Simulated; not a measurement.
# CHClGe (singlet): trial inputs and their diagnosis at distance Ge2–Cl3 = 5.833 Å

5 inputs are run for CHClGe (singlet) as typed; the log has to tell whether the result can be used and what must change.

The runs use an electronic-structure code, Gaussian basis; the settings change from run to run.

32 further runs of the same task are left out: 30 that didn't finish, 2 set aside as unsound or not needed.

### Step 1. The geometry

The geometry derives from a PBE0/def2-TZVP stationary point (not a proven minimum). One bond is set to the value named and the two fragments are kept rigid. No spin-orbit coupling is included. The filled d shell of Ge may be among the frozen orbitals whatever the setting's name suggests; the logs give the count.

4 atoms, charge 0, spin multiplicity 1.

Atoms are counted from 1 here; the program's logs count them from 0.

Bond lengths: C1–Ge2 1.736 Å, C1–H4 1.087 Å. Angles: Ge2–C1–H4 133.7°.

Geometry (Å):

```
atom   x (Å)    y (Å)    z (Å)
  C1  0.0000  -0.5336   2.8828
 Ge2  0.0000   0.5173   1.5011
 Cl3  0.0000  -0.8687  -4.1648
  H4  0.0000  -0.3635   3.9566
```

### Step 2. Try 1

File in.yaml:

```yaml
crystal:
  periodic: [false, false, false]
  atoms:
    - {symbol: C, position_ang: [0.000000, -0.533628, 2.882802]}
    - {symbol: Ge, position_ang: [0.000000, 0.517271, 1.501135]}
    - {symbol: Cl, position_ang: [0.000000, -0.868726, -4.164808]}
    - {symbol: H, position_ang: [0.000000, -0.363468, 3.956618]}
basis:
  gaussian: {orbitals: def2-mTZVP}
magnetization: {spin_polarized: false}
hamiltonian: {xc: {name: PBE}}
correlation: {method: bccd_t, electrons: outside_noble_gas}
output: {forces: true}
```

Started as:

```bash
> dft run in.yaml --threads 1 --pin off --events-out ev --progress --plain --max-ram 2393MiB
```

What it wrote:

```text
Functional definition: PBE
  name "PBE"
  cite "Perdew, Burke & Ernzerhof, Phys. Rev. Lett. 77, 3865 (1996) doi:10.1103/PhysRevLett.77.3865"
  parent pbe
  parameter kappa = 0.804
  parameter beta = 0.06672455060314922
  exchange = pbe_x(kappa = kappa, mu = beta*pi^2/3)
  correlation = pbe_c(beta = beta)
734 factors; integrals over basis functions are off by at most 1.3e-3 eV
mean field evaluation 1: about -70038.2288 eV, gradient 9.6e1 eV
mean field evaluation 2: about -70038.2239 eV, gradient 9.6e1 eV
mean field evaluation 4: about -70054.8492 eV, gradient 5.3e1 eV
mean field evaluation 8: about -70016.8677 eV, gradient 1.1e2 eV
mean field evaluation 16: about -70073.1708 eV, gradient 2.4e-1 eV
mean field evaluation 32: about -70073.4034 eV, gradient 1.3e-1 eV
mean field evaluation 64: about -70073.4040 eV, gradient 3.4e-2 eV
mean field evaluation 96: about -70073.3866 eV, gradient 1.4e-1 eV
mean field evaluation 128: about -70073.1678 eV, gradient 2.9e0 eV
mean field evaluation 160: about -70073.2499 eV, gradient 4.8e-1 eV
mean field evaluation 192: about -70073.3755 eV, gradient 1.4e0 eV
mean field evaluation 224: about -70073.3690 eV, gradient 6.0e-1 eV
mean field evaluation 256: about -70073.1695 eV, gradient 3.6e-1 eV
mean field evaluation 288: about -70073.3866 eV, gradient 1.4e-1 eV
mean field evaluation 320: about -70073.4016 eV, gradient 1.4e-1 eV
mean field evaluation 352: about -70063.9532 eV, gradient 1.3e1 eV
mean field -70073.40417758 eV, -2575.1501060669 hartree, gradient 4.6e-9 eV, S^2 0.000000; 15 other end points of the search recorded, 0 dependent functions left out; unrestricted orbitals would lower it
[... 1 line left out ...]
unrestricted determinant -70019.78314252 eV, -2573.1795693741 hartree, S^2 1.5555
20 core orbitals not correlated: weight in the atoms' cores, before any rotation towards them, 0.999 or more for the frozen orbitals, at most 0.001 for the correlated occupied ones
[... 1 line left out ...]
second order -14.76832891 eV of doubles, -1.33495273 eV of singles
[... 299 lines left out ...]
Error: not converged in 300 cycles: update norm 2.653e-4, energy change -5.858e-3 eV, smallest ratio of the change in the update to the step in singles and doubles: 2.7e-6
```

Wall time 44 s (1 thread of Intel Xeon Platinum 8488C, shared host).

What is wrong: The run did not converge. It says: «not converged in 300 cycles: update norm 2.653e-4, energy change -5.858e-3 eV, smallest ratio of the change in the update to the step in singles and doubles: 2.7e-6». 

[end of part 1 of 3]
